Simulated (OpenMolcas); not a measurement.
# Au⁶⁺ among point charges: CASSCF and CASPT2 levels and susceptibility, part 2 of 2

How does a field of 2 point charges split the states of Au⁶⁺, and what χT follows?

OpenMolcas 26.06; ANO-RCC-VDZP, DKH2, active space 5 electrons in 5 orbitals (5d), orbitals: per spin and parity. Surroundings: 2 point charges of -3 e arranged as a linear pair (D∞h), 2.46 Å from the ion. The steps go on from the part before.

## Step 7: CASPT2: IPEA 0.25, imaginary shift 0.1 (closed shells correlated: 5s 5p)

The input, a.inp:

```
>>> COPY JOB001 $Project.JobIph
&CASPT2
Multistate=1 1
Frozen=14 16
IPEA=0.25
Imaginary=0.1
MaxIter=60
WThr=0.0 0.3 0.05
PrWF=0.5
NoMix
>>> COPY JOB002 $Project.JobIph
&CASPT2
Multistate=24 1 2 3 4 5 6 7 8 9 10 11 12 13 14 15 16 17 18 19 20 21 22
23 24
NoMult
Frozen=14 16
IPEA=0.25
Imaginary=0.1
MaxIter=60
WThr=0.0 0.3 0.05
PrWF=0.5
NoMix
>>> COPY JOB003 $Project.JobIph
&CASPT2
Multistate=75 1 2 3 4 5 6 7 8 9 10 11 12 13 14 15 16 17 18 19 20 21 22
23 24 25 26 27 28 29 30 31 32 33 34 35 36 37 38 39 40 41 42 43 44 45 46
47 48 49 50 51 52 53 54 55 56 57 58 59 60 61 62 63 64 65 66 67 68 69 70
71 72 73 74 75
NoMult
Frozen=14 16
IPEA=0.25
Imaginary=0.1
MaxIter=60
WThr=0.0 0.3 0.05
PrWF=0.5
NoMix
```

The log of the run:

```text
Orbital specifications:
      -----------------------

      Symmetry species                           1   2
                                                ag  au
      Frozen orbitals                           14  16
      Inactive orbitals                          1   3
      Active orbitals                            5   0
      Secondary orbitals                         7  13
      Deleted orbitals                           0   0
      Number of basis functions                 27  32
Type of calculation                        SS-CASPT2
      Fock operator                              state-specific
      IPEA shift                                 0.25
      Real shift                                 0.00
      Imaginary shift                            0.10
      The input orbitals will be transformed to quasi-canonical
Reference energy:      -18992.6925794164
      E2 (Non-variational):      -0.1462188487
      Shift correction:          -0.0000507290
      E2 (Variational):          -0.1462695777
      Total energy:          -18992.8388489941
      Residual norm:              0.0000006532
      Reference weight:           0.97413
      Contributions to the CASPT2 correlation energy
      Active & Virtual Only:         -0.0314767551
      One Inactive Excited:          -0.0776404002
      Two Inactive Excited:          -0.0371016935
::    CASPT2 Root  1     Total energy: -18992.83884899
Orbital specifications:
      -----------------------

      Symmetry species                           1   2
                                                ag  au
      Frozen orbitals                           14  16
      Inactive orbitals                          1   3
      Active orbitals                            5   0
      Secondary orbitals                         7  13
      Deleted orbitals                           0   0
      Number of basis functions                 27  32
Type of calculation                        SS-CASPT2
      Fock operator                              state-specific
      IPEA shift                                 0.25
      Real shift                                 0.00
      Imaginary shift                            0.10
      The input orbitals will be transformed to quasi-canonical
Reference energy:      -18992.5693823622
      E2 (Non-variational):      -0.1539889347
      Shift correction:          -0.0000554300
      E2 (Variational):          -0.1540443647
      Total energy:          -18992.7234267269
      Residual norm:              0.0000002496
      Reference weight:           0.97262
      Contributions to the CASPT2 correlation energy
      Active & Virtual Only:         -0.0348411964
      One Inactive Excited:          -0.0804844029
      Two Inactive Excited:          -0.0386633354
Reference energy:      -18992.5693823622
      E2 (Non-variational):      -0.1539655456
      Shift correction:          -0.0000554197
      E2 (Variational):          -0.1540209653
      Total energy:          -18992.7234033275
      Residual norm:              0.0000002495
      Reference weight:           0.97262
      Contributions to the CASPT2 correlation energy
      Active & Virtual Only:         -0.0348416401
      One Inactive Excited:          -0.0804605648
      Two Inactive Excited:          -0.0386633407
::    CASPT2 Root  1     Total energy: -18992.72342673
::    CASPT2 Root  2     Total energy: -18992.72340333
::    CASPT2 Root  3     Total energy: -18992.71689853
::    CASPT2 Root  4     Total energy: -18992.71689844
::    CASPT2 Root  5     Total energy: -18992.70978028
::    CASPT2 Root  6     Total energy: -18992.70978028
::    CASPT2 Root  7     Total energy: -18992.70689143
::    CASPT2 Root  8     Total energy: -18992.70689144
::    CASPT2 Root  9     Total energy: -18992.70008603
::    CASPT2 Root 10     Total energy: -18992.69991663
::    CASPT2 Root 11     Total energy: -18992.69991662
::    CASPT2 Root 12     Total energy: -18992.68590243
::    CASPT2 Root 13     Total energy: -18992.68590347
::    CASPT2 Root 14     Total energy: -18992.68216917
::    CASPT2 Root 15     Total energy: -18992.67061563
::    CASPT2 Root 16     Total energy: -18992.65010102
::    CASPT2 Root 17     Total energy: -18992.65010102
::    CASPT2 Root 18     Total energy: -18992.61223411
::    CASPT2 Root 19     Total energy: -18992.59561236
::    CASPT2 Root 20     Total energy: -18992.59561236
::    CASPT2 Root 21     Total energy: -18992.59379705
::    CASPT2 Root 22     Total energy: -18992.59379705
::    CASPT2 Root 23     Total energy: -18992.57394209
::    CASPT2 Root 24     Total energy: -18992.57394254
Orbital specifications:
      -----------------------

      Symmetry species                           1   2
                                                ag  au
      Frozen orbitals                           14  16
      Inactive orbitals                          1   3
      Active orbitals                            5   0
      Secondary orbitals                         7  13
      Deleted orbitals                           0   0
      Number of basis functions                 27  32
Type of calculation                        SS-CASPT2
      Fock operator                              state-specific
      IPEA shift                                 0.25
      Real shift                                 0.00
      Imaginary shift                            0.10
      The input orbitals will be transformed to quasi-canonical
Reference energy:      -18992.4963613979
      E2 (Non-variational):      -0.1550643129
      Shift correction:          -0.0000559422
      E2 (Variational):          -0.1551202551
      Total energy:          -18992.6514816529
      Residual norm:              0.0000001340
      Reference weight:           0.97233
      Contributions to the CASPT2 correlation energy
      Active & Virtual Only:         -0.0333370757
      One Inactive Excited:          -0.0863979900
      Two Inactive Excited:          -0.0353292471
Reference energy:      -18992.4963613978
      E2 (Non-variational):      -0.1550651238
      Shift correction:          -0.0000559439
      E2 (Variational):          -0.1551210676
      Total energy:          -18992.6514824655
      Residual norm:              0.0000001340
      Reference weight:           0.97233
      Contributions to the CASPT2 correlation energy
      Active & Virtual Only:         -0.0333372279
      One Inactive Excited:          -0.0863986518
      Two Inactive Excited:          -0.0353292440
::    CASPT2 Root  1     Total energy: -18992.65148165
::    CASPT2 Root  2     Total energy: -18992.65148247
::    CASPT2 Root  3     Total energy: -18992.65028508
::    CASPT2 Root  4     Total energy: -18992.65031843
::    CASPT2 Root  5     Total energy: -18992.65031843
::    CASPT2 Root  6     Total energy: -18992.64646803
::    CASPT2 Root  7     Total energy: -18992.64646638
::    CASPT2 Root  8     Total energy: -18992.64652996
::    CASPT2 Root  9     Total energy: -18992.64652996
::    CASPT2 Root 10     Total energy: -18992.64237956
::    CASPT2 Root 11     Total energy: -18992.64237957
::    CASPT2 Root 12     Total energy: -18992.63661758
::    CASPT2 Root 13     Total energy: -18992.63661758
::    CASPT2 Root 14     Total energy: -18992.64041028
::    CASPT2 Root 15     Total energy: -18992.64040324
::    CASPT2 Root 16     Total energy: -18992.64014853
::    CASPT2 Root 17     Total energy: -18992.63634713
::    CASPT2 Root 18     Total energy: -18992.63634713
::    CASPT2 Root 19     Total energy: -18992.63123830
::    CASPT2 Root 20     Total energy: -18992.63124820
::    CASPT2 Root 21     Total energy: -18992.63092901
::    CASPT2 Root 22     Total energy: -18992.63092901
::    CASPT2 Root 23     Total energy: -18992.63091115
::    CASPT2 Root 24     Total energy: -18992.62403518
::    CASPT2 Root 25     Total energy: -18992.62403570
::    CASPT2 Root 26     Total energy: -18992.62307205
::    CASPT2 Root 27     Total energy: -18992.62307310
::    CASPT2 Root 28     Total energy: -18992.62242407
::    CASPT2 Root 29     Total energy: -18992.62243145
::    CASPT2 Root 30     Total energy: -18992.61468660
```

Time for this run: 7.4 s (1 thread of Intel Xeon Platinum 8375C at 2.90GHz (Ice Lake), shared host).

SS-CASPT2: lowest energy less the reference's lowest, -0.1463 hartree; reference weights 0.967 to 0.974.

Spin-free states, with their symmetry labels:

```csv
state,degeneracy,E (cm-1),free-ion L (%)
6Sigma,1,0,S (100)
4Delta,2,25335,G (65)
4Phi,2,26765,G (87)
4Pi,2,28327,G (67)
4Pi,2,28961,P (44)
4Sigma,1,30455,G (100)
4Gamma,2,30492,G (100)
4Delta,2,33568,D (67)
4Sigma,1,34387,P (100)
4Sigma,1,36923,D (100)
2Gamma,2,41122,I (64)
2Pi,2,41378,I (86)
2Sigma,1,41385,I (88)
4Pi,2,41425,P (47)
2Phi,2,42209,I (83)
2Delta,2,42223,I (93)
2H,2,43120,I (89)
2Delta,2,43553,D (32)
2Sigma,1,43610,F (76)
2I,2,44385,I (100)
2Pi,2,44444,F (51)
2Phi,2,45564,F (62)
2Pi,2,45633,D (68)
2Sigma,1,45637,D (79)
```

With spin-orbit coupling:

| E (cm-1) | Degeneracy | 2S+1 | g |
| --- | --- | --- | --- |
| 0 | 2 | 6 | 0.00 0.00 9.15 |
| 1100 | 2 | 6 | 0.00 0.00 5.64 |
| 1540 | 2 | 6 | 1.90 5.70 5.70 |
| 15670 | 2 | 4 | 0.00 0.00 6.20 |
| 20730 | 2 | 4 | 0.00 0.00 3.43 |
| 22630 | 2 | 4 | 0.00 0.00 9.22 |
| 24180 | 2 | 4 | 1.15 2.88 2.88 |
| 24420 | 2 | 4 | 0.00 0.00 3.16 |
| 26760 | 2 | 4 | 0.00 0.00 11.34 |
| 27330 | 2 | 4 | 0.00 0.00 6.24 |
| 28130 | 2 | 4 | 0.00 0.00 8.46 |
| 28740 | 2 | 4 | 0.00 0.00 6.00 |
| 29010 | 2 | 4 | 0.06 1.53 1.53 |
| 30010 | 2 | 4 | 1.35 3.27 3.27 |
| 30020 | 2 | 4 | 0.00 0.00 4.01 |
| 30230 | 2 | 4 | 0.93 2.07 2.07 |
| 31060 | 2 | 4 | 0.00 0.00 2.27 |
| 32090 | 2 | 4 | 0.00 0.00 13.14 |
| 32520 | 2 | 4 | 0.00 0.00 6.32 |
| 33260 | 2 | 4 | 0.00 0.00 3.56 |
| 33700 | 2 | 4 | 0.00 0.00 3.79 |
| 34170 | 2 | 4 | 0.99 1.81 1.81 |
| 34430 | 2 | 4 | 0.00 0.00 4.14 |
| 34700 | 2 | 4 | 0.00 0.00 9.92 |

Powder χT (cm³ K/mol): 2.62 at 2 K, 2.62 at 5 K, 2.63 at 10 K, 2.64 at 20 K, 2.68 at 50 K, 2.75 at 100 K, 2.82 at 150 K, 2.89 at 200 K, 2.95 at 250 K, 3.02 at 300 K.

## Step 8: The methods side by side

A. CASSCF
B. SS-CASPT2, IPEA 0.25, imaginary shift 0.1 (closed shells correlated: 5s 5p)

```csv
method,ground state,first gap with spin-orbit (cm-1),χT at 300 K
A,6Sigma,986.1,3.16
B,6Sigma,1097.8,3.02
```

## Step 9: What came out

What follows sums up all 2 parts.

| quantity | value |
| --- | --- |
| method | SS-CASPT2, IPEA 0.25, imaginary shift 0.1 (closed shells correlated: 5s 5p) |
| spin-free ground state | 6Sigma, 1-fold in its orbital part |
| lowest level | 2-fold, g = 0.00, 0.00, 9.15 |
| next level | 1097.8 cm⁻¹ |
| χT at 300 K | 3.02 cm³ K/mol |
| effective moment at 300 K | 4.91 μB |

Cost by method:

```csv
method,time of its own steps,time with the reference
A. CASSCF,27 s,27 s
"B. SS-CASPT2, IPEA 0.25, imaginary shift 0.1, +5s 5p",7.4 s,34 s
```

Times are of one thread on a shared host.

In words: The spin-free ground state (6Sigma) comes to 100 % from free-ion S terms and keeps the highest spin of the shell. χT at 300 K is 3.02, against 4.39 cm³ K/mol for the spin alone, so spin-orbit coupling lowers it. An active space of the d shell alone favours high spin; real ions in strong fields can be low spin. CASPT2 does not keep the components of a term degenerate, and the means are used. The field of point charges can differ much from that of real complexes. With metal d orbitals alone active, the gaps between spin states are rough; where two lie within a few thousand cm-1, their order is open. This is an electrostatic model: the charges have no orbitals.
